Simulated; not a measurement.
# Ti2GaC: a trial structure relaxed, part 2 of 2

Where does Ti2GaC go from the start given, structure listed in a database for this formula (P6_3/mmc, No. 194)?

DFT PBE, scalar-relativistic, plane waves, PAW. Earlier steps stand in the parts before.

### Step 3. Relaxing cell and atoms

Input file input.yaml:

```yaml
crystal:
  lattice:
    - [3.0704554393, 0.0, 0.0]
    - [-1.5352277196, 2.6590924116, 0.0]
    - [0.0, 0.0, 13.33673191]
  atoms:
    - { symbol: Ti, position: [0.33333333, 0.66666667, 0.08595913] }
    - { symbol: Ti, position: [0.66666667, 0.33333333, 0.58595913] }
    - { symbol: Ti, position: [0.66666667, 0.33333333, 0.91404087] }
    - { symbol: Ti, position: [0.33333333, 0.66666667, 0.41404087] }
    - { symbol: Ga, position: [0.33333333, 0.66666667, 0.75] }
    - { symbol: Ga, position: [0.66666667, 0.33333333, 0.25] }
    - { symbol: C, position: [0.0, 0.0, 0.5] }
    - { symbol: C, position: [0.0, 0.0, 0.0] }
basis:
  ecutwfc: 420
kpoints:
  mp_grid: { grid: [12, 12, 4] }
hamiltonian:
  xc: pbe
scf:
  occupations: { method: gaussian, width: 0.1 }
output:
  forces: true
  stress: true
  eigenvalues: true
relax:
  adjacent_minimum: "off"
  f_tol: 0.01
  max_steps: 80
  cell: { stress_tol: 0.05 }
```

The run is started by

```bash
dft run input.yaml --threads 1 --pin off --max-ram 2560MiB --backend cpu --events-out ev --progress --plain --runs-dir out
```

The log of the run:

```text
Warning: RAYON_NUM_THREADS=1 ignored (pool sized by the plan → 1); use --threads N
Engine: dft, aarch64-unknown-linux-gnu
Pseudopotentials: kind: paw
Pseudopotential: Ti, paw, valence charge 12, recommended cutoff 420 eV (normal), Ti.paw
Pseudopotential: Ga, paw, valence charge 13, recommended cutoff 420 eV (normal), Ga.paw
Pseudopotential: C, paw, valence charge 4, recommended cutoff 420 eV (normal), C.paw
Functional definition: PBE
  parameter kappa = 0.804
  parameter beta = 0.06672455060314922
  exchange = pbe_x(kappa = kappa, mu = beta*pi^2/3)
  correlation = pbe_c(beta = beta)
Crystal: 8 atoms, lattice volume = 108.889 Å³
Basis set: ecut = 420 eV, 2109 PW (Γ), exchange–correlation on 48×48×180 points (8 copies of the dense FFT grid, shifted against one another)
Bands: 50, of which v1, the nominal top of the filled ones, is band 41 counted from 1 (40 counted from 0)
Symmetry: 24 space group operations
Space group: P63/mmc (ITA 194), of the structure as read, at distance tolerance 4.8e-5 Å
k-points: 57 of 576
Non-local potential: Ti, projectors of the file, l = 0: 3, l = 1: 2, l = 2: 3, l = 3: 1
Non-local potential: Ga, projectors of the file, l = 0: 2, l = 1: 2, l = 2: 3, l = 3: 1
Non-local potential: C, projectors of the file, l = 0: 2, l = 1: 2, l = 2: 1
PAW form: soft (Blöchl's): semilocal exchange-correlation on the pseudo side does not see the compensation charge
PAW one-centre angular grid: Ti, 590 points (default); XC on 64 Gauss nodes
PAW one-centre angular grid: Ga, 590 points (default); XC on 64 Gauss nodes
PAW one-centre angular grid: C, 110 points (default); XC on 64 Gauss nodes
Initial density: superposition of atomic densities (neutral atoms: chi_scale 0, normalization atom), corrected by the library's trained network
Initial wavefunctions: pseudopotential atomic-orbital guess
Functional: x = pbe(κ = 0.804, μ = 0.2195149727645171), c = pbe(β = 0.06672455060314922)
SCF iter   1: F=—  HF=-18072.767356 eV  |F-HF|=—  |Δ(HF+E_count)|=         —  Δρ=3.81e-3  dr2=2.74e-2  ethr=1.77e-3  ⟨swp⟩=5.4  Hψ=10836  notcnv=0  defer=2
preconditioner: auto → Kerker (q_TF=auto, 2.602 Å⁻¹)  [metal: Δε(μ)=0.044 eV  Ē_g=9.848 eV  σ=0.100 eV  W_gap=0.24  n_scr=40 (ndim 8)  ℏωp=25.2 eV  f_vac=0.000  D(μ)=3.06/eV (n_scr^D=8)]
SCF iter   2: F=—  HF=-18072.763207 eV  |F-HF|=—  |Δ(HF+E_count)|=   4.15e-3  Δρ=1.54e-3  dr2=6.94e-3  ethr=3.34e-5  ⟨swp⟩=1.7  Hψ=3480  notcnv=0  defer=3
SCF iter   3: F=—  HF=-18072.762355 eV  |F-HF|=—  |Δ(HF+E_count)|=   8.52e-4  Δρ=6.07e-4  dr2=1.59e-3  ethr=8.47e-6  ⟨swp⟩=2.0  Hψ=2934  notcnv=0  defer=3
SCF iter   4: F=—  HF=-18072.762153 eV  |F-HF|=—  |Δ(HF+E_count)|=   2.02e-4  Δρ=2.28e-4  dr2=8.61e-5  ethr=1.94e-6  ⟨swp⟩=2.0  Hψ=4098  notcnv=0  defer=3
SCF iter   5: F=—  HF=-18072.762119 eV  |F-HF|=—  |Δ(HF+E_count)|=   3.46e-5  Δρ=9.56e-5  dr2=1.99e-5  ethr=1.05e-7  ⟨swp⟩=2.0  Hψ=3862  notcnv=0  defer=3
SCF iter   6: F=—  HF=-18072.762115 eV  |F-HF|=—  |Δ(HF+E_count)|=   3.58e-6  Δρ=3.31e-5  dr2=1.42e-6  ethr=2.43e-8  ⟨swp⟩=2.0  Hψ=4070  notcnv=0  defer=3
SCF iter   7: F=-18072.762115 eV  HF=-18072.762115 eV  |F-HF|=4.87e-8  |Δ(HF+E_count)|=   1.88e-7  Δρ=7.71e-6  dr2=9.89e-8  ethr=1.22e-10  ⟨swp⟩=7.7  Hψ=11600  notcnv=0
SCF 1 converged in 7 iterations: F = -18072.762115 eV  dr2 = 9.89e-8
relax step   1: F+E_penalty+E_count = -18072.76211499 eV  Δ(F+E_penalty+E_count) = +0.000e0 eV  max|allowed force component| = 1.887e-1 eV/Å  Δτ_max = 0.0000 Å  P = +1.455 GPa  Ω = 108.889 Å³  (7 SCF iters, dr2 threshold 1.00e-7 eV, accepted)
Crystal: 8 atoms, lattice volume = 111.471 Å³
Basis set: ecut = 420 eV, 2181 PW (Γ), exchange–correlation on 48×48×180 points (8 copies of the dense FFT grid, shifted against one another)
Initial density: handed on by an earlier stage of this run
Initial wavefunctions: those handed on with the density
iter 1 solved again at ethr=1.98e-5 eV; its pass at ethr=3.10e-3 eV (dr2=1.63e-2 eV) is discarded
SCF iter   1: F=—  HF=-18072.770462 eV  |F-HF|=—  |Δ(HF+E_count)|=         —  Δρ=3.23e-3  dr2=1.65e-2  ethr=1.98e-5  ⟨swp⟩=1.4  Hψ=14108  notcnv=0
preconditioner: auto → Kerker (q_TF=auto, 2.592 Å⁻¹)  [metal: Δε(μ)=0.025 eV  Ē_g=9.734 eV  σ=0.100 eV  W_gap=0.14  n_scr=40 (ndim 8)  ℏωp=24.9 eV  f_vac=0.000  D(μ)=2.57/eV (n_scr^D=8)]
SCF iter   2: F=—  HF=-18072.768362 eV  |F-HF|=—  |Δ(HF+E_count)|=   2.10e-3  Δρ=1.60e-3  dr2=6.17e-3  ethr=1.98e-5  ⟨swp⟩=1.6  Hψ=2971  notcnv=0
SCF iter   3: F=—  HF=-18072.767441 eV  |F-HF|=—  |Δ(HF+E_count)|=   9.21e-4  Δρ=5.26e-4  dr2=7.08e-4  ethr=7.53e-6  ⟨swp⟩=2.0  Hψ=3295  notcnv=0
SCF iter   4: F=—  HF=-18072.767092 eV  |F-HF|=—  |Δ(HF+E_count)|=   3.49e-4  Δρ=2.96e-4  dr2=1.37e-4  ethr=8.64e-7  ⟨swp⟩=2.0  Hψ=4264  notcnv=0
SCF iter   5: F=—  HF=-18072.767057 eV  |F-HF|=—  |Δ(HF+E_count)|=   3.57e-5  Δρ=1.05e-4  dr2=1.63e-5  ethr=1.67e-7  ⟨swp⟩=2.0  Hψ=4227  notcnv=0
SCF iter   6: F=—  HF=-18072.767051 eV  |F-HF|=—  |Δ(HF+E_count)|=   5.98e-6  Δρ=2.89e-5  dr2=9.81e-7  ethr=1.99e-8  ⟨swp⟩=2.0  Hψ=4259  notcnv=0
SCF iter   7: F=-18072.767051 eV  HF=-18072.767051 eV  |F-HF|=4.13e-8  |Δ(HF+E_count)|=   3.58e-7  Δρ=6.61e-6  dr2=6.78e-8  ethr=9.76e-10  ⟨swp⟩=6.4  Hψ=11257  notcnv=0
SCF 2 converged in 7 iterations: F = -18072.767051 eV  dr2 = 6.78e-8
relax step   2: F+E_penalty+E_count = -18072.76705092 eV  Δ(F+E_penalty+E_count) = -4.936e-3 eV  max|allowed force component| = 1.485e-1 eV/Å  Δτ_max = 0.0268 Å  P = -0.964 GPa  Ω = 111.471 Å³  energy of the carried Pulay correction = -1.894e-3 eV  (7 SCF iters, dr2 threshold 8.00e-7 eV, accepted)
Crystal: 8 atoms, lattice volume = 110.414 Å³
Basis set: ecut = 420 eV, 2157 PW (Γ), exchange–correlation on 48×48×180 points (8 copies of the dense FFT grid, shifted against one another)
iter 1 solved again at ethr=3.89e-6 eV; its pass at ethr=3.10e-3 eV (dr2=3.19e-3 eV) is discarded
SCF iter   1: F=—  HF=-18072.775127 eV  |F-HF|=—  |Δ(HF+E_count)|=         —  Δρ=1.33e-3  dr2=3.37e-3  ethr=3.89e-6  ⟨swp⟩=2.3  Hψ=12512  notcnv=0
preconditioner: auto → Kerker (q_TF=auto, 2.596 Å⁻¹)  [metal: Δε(μ)=0.029 eV  Ē_g=9.763 eV  σ=0.100 eV  W_gap=0.16  n_scr=40 (ndim 8)  ℏωp=25.0 eV  f_vac=0.000  D(μ)=2.67/eV (n_scr^D=8)]
SCF iter   2: F=—  HF=-18072.774717 eV  |F-HF|=—  |Δ(HF+E_count)|=   4.10e-4  Δρ=6.67e-4  dr2=1.31e-3  ethr=3.89e-6  ⟨swp⟩=1.7  Hψ=2977  notcnv=0
SCF iter   3: F=—  HF=-18072.774514 eV  |F-HF|=—  |Δ(HF+E_count)|=   2.03e-4  Δρ=2.28e-4  dr2=1.44e-4  ethr=1.60e-6  ⟨swp⟩=2.0  Hψ=3366  notcnv=0
SCF iter   4: F=—  HF=-18072.774370 eV  |F-HF|=—  |Δ(HF+E_count)|=   1.43e-4  Δρ=1.24e-4  dr2=2.35e-5  ethr=1.76e-7  ⟨swp⟩=2.0  Hψ=4266  notcnv=0
SCF iter   5: F=—  HF=-18072.774364 eV  |F-HF|=—  |Δ(HF+E_count)|=   6.22e-6  Δρ=4.47e-5  dr2=2.57e-6  ethr=2.87e-8  ⟨swp⟩=2.0  Hψ=4262  notcnv=0
SCF iter   6: F=-18072.774363 eV  HF=-18072.774363 eV  |F-HF|=2.67e-8  |Δ(HF+E_count)|=   1.07e-6  Δρ=1.30e-5  dr2=1.85e-7  ethr=9.76e-10  ⟨swp⟩=6.2  Hψ=11388  notcnv=0
SCF 3 converged in 6 iterations: F = -18072.774363 eV  dr2 = 1.85e-7
relax step   3: F+E_penalty+E_count = -18072.77436279 eV  Δ(F+E_penalty+E_count) = -7.312e-3 eV  max|allowed force component| = 9.086e-3 eV/Å  Δτ_max = 0.0111 Å  P = -0.057 GPa  Ω = 110.414 Å³  energy of the carried Pulay correction = -1.124e-3 eV  (6 SCF iters, dr2 threshold 8.00e-7 eV, accepted)
[... 11 lines left out ...]
relax step   4: F+E_penalty+E_count = -18072.77443773 eV  Δ(F+E_penalty+E_count) = -7.494e-5 eV  max|allowed force component| = 4.785e-4 eV/Å  Δτ_max = 0.0001 Å  P = -0.004 GPa  Ω = 110.378 Å³  energy of the carried Pulay correction = -1.097e-3 eV  (6 SCF iters, dr2 threshold 1.06e-7 eV, accepted)
[... 10 lines left out ...]
relax step   5: F+E_penalty+E_count = -18072.77556710 eV  Δ(F+E_penalty+E_count) = -1.129e-3 eV  max|allowed force component| = 5.756e-4 eV/Å  Δτ_max = 0.0000 Å  P = +0.006 GPa  Ω = 110.378 Å³  stress off target by 5.81e-2 GPa  SCF on the basis re-selected at this cell (its energy is not comparable with the rows above)  (6 SCF iters)
[... 13 lines left out ...]
relax step   6: F+E_penalty+E_count = -18072.77556989 eV  Δ(F+E_penalty+E_count) = -2.792e-6 eV  max|allowed force component| = 7.044e-4 eV/Å  Δτ_max = 0.0002 Å  P = +0.005 GPa  Ω = 110.384 Å³  energy of the carried Pulay correction = -4.043e-6 eV  (6 SCF iters, dr2 threshold 8.43e-9 eV, accepted)
iter 1 solved again at ethr=4.60e-9 eV; its pass at ethr=3.10e-3 eV (dr2=3.77e-6 eV) is discarded
SCF iter   1: F=—  HF=-18072.775674 eV  |F-HF|=—  |Δ(HF+E_count)|=         —  Δρ=1.01e-6  dr2=3.38e-10  ethr=4.60e-9  ⟨swp⟩=3.6  Hψ=19216  notcnv=0
preconditioner: auto → Kerker (q_TF=auto, 2.596 Å⁻¹)  [metal: Δε(μ)=0.029 eV  Ē_g=9.758 eV  σ=0.100 eV  W_gap=0.16  n_scr=40 (ndim 8)  ℏωp=25.0 eV  f_vac=0.000  D(μ)=2.65/eV (n_scr^D=8)]
SCF iter   2: F=—  HF=-18072.775574 eV  |F-HF|=—  |Δ(HF+E_count)|=   9.98e-5  Δρ=5.05e-7  dr2=8.98e-11  ethr=1.00e-12  ⟨swp⟩=3.0  Hψ=5557  notcnv=0
iter 3 did not close the SCF: its close was put off for the readings that it lacked (scf_convergence_deferred on its scf_iter line)
SCF iter   3: F=-18072.775574 eV  HF=-18072.775574 eV  |F-HF|=4.37e-11  |Δ(HF+E_count)|=  5.82e-11  Δρ=3.53e-7  dr2=4.83e-11  ethr=1.00e-12  ⟨swp⟩=1.0  Hψ=2850  notcnv=0
iter 4 did not close the SCF: its close was put off for the readings that it lacked (scf_convergence_deferred on its scf_iter line)
SCF iter   4: F=-18072.775574 eV  HF=-18072.775574 eV  |F-HF|=7.28e-12  |Δ(HF+E_count)|=  5.82e-11  Δρ=4.75e-8  dr2=3.19e-12  ethr=1.00e-12  ⟨swp⟩=1.0  Hψ=2850  notcnv=0
iter 5 did not close the SCF: its close was put off for the readings that it lacked (scf_convergence_deferred on its scf_iter line)
SCF iter   5: F=-18072.775574 eV  HF=-18072.775574 eV  |F-HF|=3.64e-12  |Δ(HF+E_count)|=    0.00e0  Δρ=2.54e-8  dr2=1.43e-12  ethr=1.00e-12  ⟨swp⟩=1.0  Hψ=2850  notcnv=0
iter 6 did not close the SCF: its close was put off for the readings that it lacked (scf_convergence_deferred on its scf_iter line)
SCF iter   6: F=-18072.775574 eV  HF=-18072.775574 eV  |F-HF|=3.64e-12  |Δ(HF+E_count)|=    0.00e0  Δρ=1.15e-8  dr2=2.17e-13  ethr=1.00e-12  ⟨swp⟩=1.0  Hψ=2850  notcnv=0
SCF iter   7: F=-18072.775574 eV  HF=-18072.775574 eV  |F-HF|=3.64e-12  |Δ(HF+E_count)|=    0.00e0  Δρ=4.47e-9  dr2=1.76e-14  ethr=1.00e-12  ⟨swp⟩=1.5  Hψ=6111  notcnv=0
SCF 7 converged in 7 iterations: F = -18072.775574 eV  dr2 = 1.76e-14
relax step   7: F+E_penalty+E_count = -18072.77557446 eV  Δ(F+E_penalty+E_count) = -4.567e-6 eV  max|allowed force component| = 7.052e-4 eV/Å  Δτ_max = 0.0000 Å  P = +0.005 GPa  Ω = 110.384 Å³  stress off target by 5.73e-3 GPa  SCF on the basis re-selected at this cell (its energy is not comparable with the rows above)  (7 SCF iters)
basis re-selected at this cell: Δ(F+E_penalty+E_count) = -4.567e-6 eV, ΔP = +0.000 GPa vs the last step (what re-selecting the basis moved, of the pressure what is left beyond the Pulay correction that the steps carried, after the strain that the cell walked since its last selection, with what the two solves' SCF thresholds leave and, on support functions, any second-order correction that the steps lacked; it is no measure of the basis error at this ecutwfc). This SCF's stress stands 5.73e-3 GPa from its target on what of the cell is left free (relax.cell.stress_tol is 5.00e-2 GPa) and its largest allowed force component is 7.05e-4 eV/Å (relax.f_tol is 1.00e-2 eV/Å): within both
SCF converged after 7 iterations
Free energy (F): -18072.775574 eV
Harris-Foulkes:  -18072.775574 eV  (|F-HF|=3.64e-12)
Internal energy: -18072.762325 eV  (E = F + TS)
E sigma→0 (E₀):  -18072.768950 eV
Entropy (-TS):   -0.013249 eV (-1.656 meV/atom)
Fermi energy:    12.722711 eV
--- Per-component energies (eV) ---
  E_band       = -593.049151
  E_kinetic    = 1502.993371
  E_local      = -6780.745457  (includes V_loc(G=0)·N_el)
  E_nonlocal   = 924.052462
  E_hartree    = 2998.601533
  E_xc         = -630.309873
  E_vxc        = -731.025372  (∫ρ·V_xc dr)
  E_paw        = -8358.096618  (= ΣΔE_a)
  E_vpaw       = -1505.527528  (= ΣTr[D̂ρ^β])
  E_aug_tail   = 0.000308  (compensation charges beyond the density's cutoff)
  E_ewald      = -7729.258051
  E_smearing   = -0.013249  (= −TS)
  E_closure    = 0.000000  (closes the sum)
  Σ components = -18072.775574   (vs F -18072.775574, Δ=0.00e0)
--- Forces (eV/Å), atoms counted from 1 ---
  atom   1  Ti    -0.00000000     0.00000000     0.00070521
  atom   2  Ti     0.00000000    -0.00000000     0.00070521
  atom   3  Ti     0.00000000    -0.00000000    -0.00070521
  atom   4  Ti    -0.00000000     0.00000000    -0.00070521
  atom   5  Ga    -0.00000000     0.00000000     0.00000000
  atom   6  Ga     0.00000000    -0.00000000     0.00000000
  atom   7  C     -0.00000000     0.00000000     0.00000000
  atom   8  C     -0.00000000     0.00000000    -0.00000000
  max |Σ_I F_I| component: 3.70e-17 eV/Å
--- Stress (GPa, compression-positive) ---
        0.005370      -0.000000       0.000000
        0.000000       0.005370       0.000000
        0.000000       0.000000       0.005733
  P = ⅓ Tr σ = 0.0055 GPa (0.055 kbar)
--- Band table (eV; the first three rows and the last of 57) ---
  k-point 0: bands = ["-43.8866", "-43.8865", "-43.8147", "-43.8146", "-20.4090", "-20.4057", "-20.0278", "-20.0242", "-19.9555", "-19.9555", "-19.9555", "-19.9555", "-19.9041", "-19.9041", "-19.9041", "-19.9041", "-1.4558", "-1.4558", "-1.4557", "-1.4557", "-1.3983", "-1.3969", "-1.2971", "-1.2971", "-1.2971", "-1.2971", "1.4542", "1.5848", "4.0229", "4.5159", "7.3627", "8.3249", "10.3509", "10.3509", "10.3681", "10.3681", "10.5390", "11.5338", "13.2057", "13.4689", "13.5568", "13.5568", "13.5733", "13.5733", "14.4405", "14.4405", "14.5318", "14.5318", "15.3217", "15.3217"]
  k-point 1: bands = ["-43.8866", "-43.8865", "-43.8147", "-43.8146", "-20.4085", "-20.4062", "-20.0272", "-20.0247", "-19.9555", "-19.9555", "-19.9555", "-19.9555", "-19.9041", "-19.9041", "-19.9041", "-19.9041", "-1.4558", "-1.4558", "-1.4557", "-1.4557", "-1.3981", "-1.3971", "-1.2971", "-1.2971", "-1.2971", "-1.2971", "1.4718", "1.5640", "4.0890", "4.4353", "7.4932", "8.1618", "10.3534", "10.3534", "10.3656", "10.3656", "10.7046", "11.3947", "13.2574", "13.4399", "13.5592", "13.5592", "13.5709", "13.5709", "14.4535", "14.4535", "14.5180", "14.5180", "15.3262", "15.3262"]
  k-point 2: bands = ["-43.8865", "-43.8865", "-43.8147", "-43.8147", "-20.4073", "-20.4073", "-20.0260", "-20.0260", "-19.9555", "-19.9555", "-19.9555", "-19.9555", "-19.9041", "-19.9041", "-19.9041", "-19.9041", "-1.4557", "-1.4557", "-1.4557", "-1.4557", "-1.3976", "-1.3976", "-1.2971", "-1.2971", "-1.2971", "-1.2971", "1.5163", "1.5163", "4.2551", "4.2551", "7.8131", "7.8131", "10.3594", "10.3594", "10.3594", "10.3594", "11.0614", "11.0614", "13.3592", "13.3592", "13.5651", "13.5651", "13.5651", "13.5651", "14.4853", "14.4853", "14.4853", "14.4853", "15.3369", "15.3369"]
  k-point 56: bands = ["-43.8007", "-43.8007", "-43.8007", "-43.8007", "-20.2726", "-20.2726", "-20.2721", "-20.2721", "-20.2604", "-20.2604", "-20.0992", "-20.0992", "-20.0308", "-20.0308", "-20.0302", "-20.0302", "-1.4016", "-1.4016", "-1.3913", "-1.3913", "-1.3777", "-1.3777", "-1.3741", "-1.3741", "-1.2752", "-1.2752", "3.0914", "3.0914", "8.8887", "8.8887", "8.9006", "8.9006", "9.3027", "9.3027", "9.9969", "9.9969", "11.2440", "11.2440", "11.6335", "11.6335", "11.9315", "11.9315", "13.3024", "13.3024", "14.1955", "14.1955", "15.1768", "15.1768", "15.3879", "15.3879"]
--- Relaxed structure (5 steps of the walk, 5 accepted, 2 SCFs on fresh bases) ---
  F+E_penalty+E_count = -18072.77557446 eV   max|allowed force component| = 7.052e-4 eV/Å   (the final SCF, on the basis selected at the relaxed cell)
  cell:  # Å, volume = 110.3843 Å³
    - [3.0782419332807303, -2.894084125247079e-11, 0.0]
    - [-1.5391209666153018, 2.665835713230106, 0.0]
    - [0.0, 0.0, 13.4515146655404]
  atoms:
    - { symbol: Ti, position: [0.3333333333333333, 0.6666666666666667, 0.08477818811697696] }
    - { symbol: Ti, position: [0.6666666666666666, 0.33333333333333337, 0.584778188116977] }
    - { symbol: Ti, position: [0.6666666666666666, 0.33333333333333337, 0.9152218118830231] }
    - { symbol: Ti, position: [0.3333333333333333, 0.6666666666666667, 0.4152218118830228] }
    - { symbol: Ga, position: [0.3333333333333333, 0.6666666666666667, 0.75] }
    - { symbol: Ga, position: [0.6666666666666666, 0.33333333333333337, 0.24999999999999994] }
    - { symbol: C, position: [4.309760604814718e-34, 2.3011008951675456e-35, 0.4999999999999999] }
    - { symbol: C, position: [5.057719785598487e-34, 4.7153706864090533e-35, 1.2702256489367906e-22] }
```

It took 2.8 min on 1 thread of Arm Neoverse V1, shared host; peak memory 0.55 GiB.

Step by step:

| step | energy from step 1 (eV/cell) | largest force component (eV/Å) | pressure (GPa) | volume (Å³) |
| --- | --- | --- | --- | --- |
| 1 | 0.0000 | 0.1887 | 1.45 | 108.89 |
| 2 | -0.0049 | 0.1485 | -0.96 | 111.47 |
| 3 | -0.0122 | 0.0091 | -0.06 | 110.41 |
| 4 | -0.0123 | 0.0005 | 0.00 | 110.38 |
| 5 | -0.0135 | 0.0006 | 0.01 | 110.38 |
| 6 | -0.0135 | 0.0007 | 0.01 | 110.38 |
| 7 | -0.0135 | 0.0007 | 0.01 | 110.38 |

Step 1 is the start. Steps 5, 7 each repeat the geometry before them on a plane-wave basis chosen anew, so the energy can jump there without any move.

|  | before | after | change |
| --- | --- | --- | --- |
| a (Å) | 3.070 | 3.078 | +0.3 % |
| b (Å) | 3.070 | 3.078 | +0.3 % |
| c (Å) | 13.337 | 13.452 | +0.9 % |
| volume (Å³/atom) | 13.61 | 13.80 | +1.4 % |
| shortest distance (Å) | 2.111 | 2.112 | 0.0 % |
| space group (0.01 Å) | P6_3/mmc | P6_3/mmc | same |

Forces and stress were held to the start's 24 operations: a distortion of lower symmetry was not tested.

### Step 4. Results

This closing draws on all 2 parts. Changes of volume or cell count from the first structure of part 1.

Formation energies count from the elements, computed with the same settings in runs not shown here.

```
                          quantity                                                                        value
                              cell  a = 3.078 Å, b = 3.078 Å, c = 13.452 Å, α = 90.00°, β = 90.00°, γ = 120.00°
                       space group                                                           P6_3/mmc (No. 194)
                            volume                                                                13.80 Å³/atom
                   gap on the mesh                                                                 none (metal)
formation energy from the elements                                                               -0.772 eV/atom
```

The space group stayed P6_3/mmc, and from the first guess the volume went from 13.61 to 13.80 Å³/atom. With -0.77 eV/atom it lies under the elements, which doesn't yet make it stable against other compounds of them.
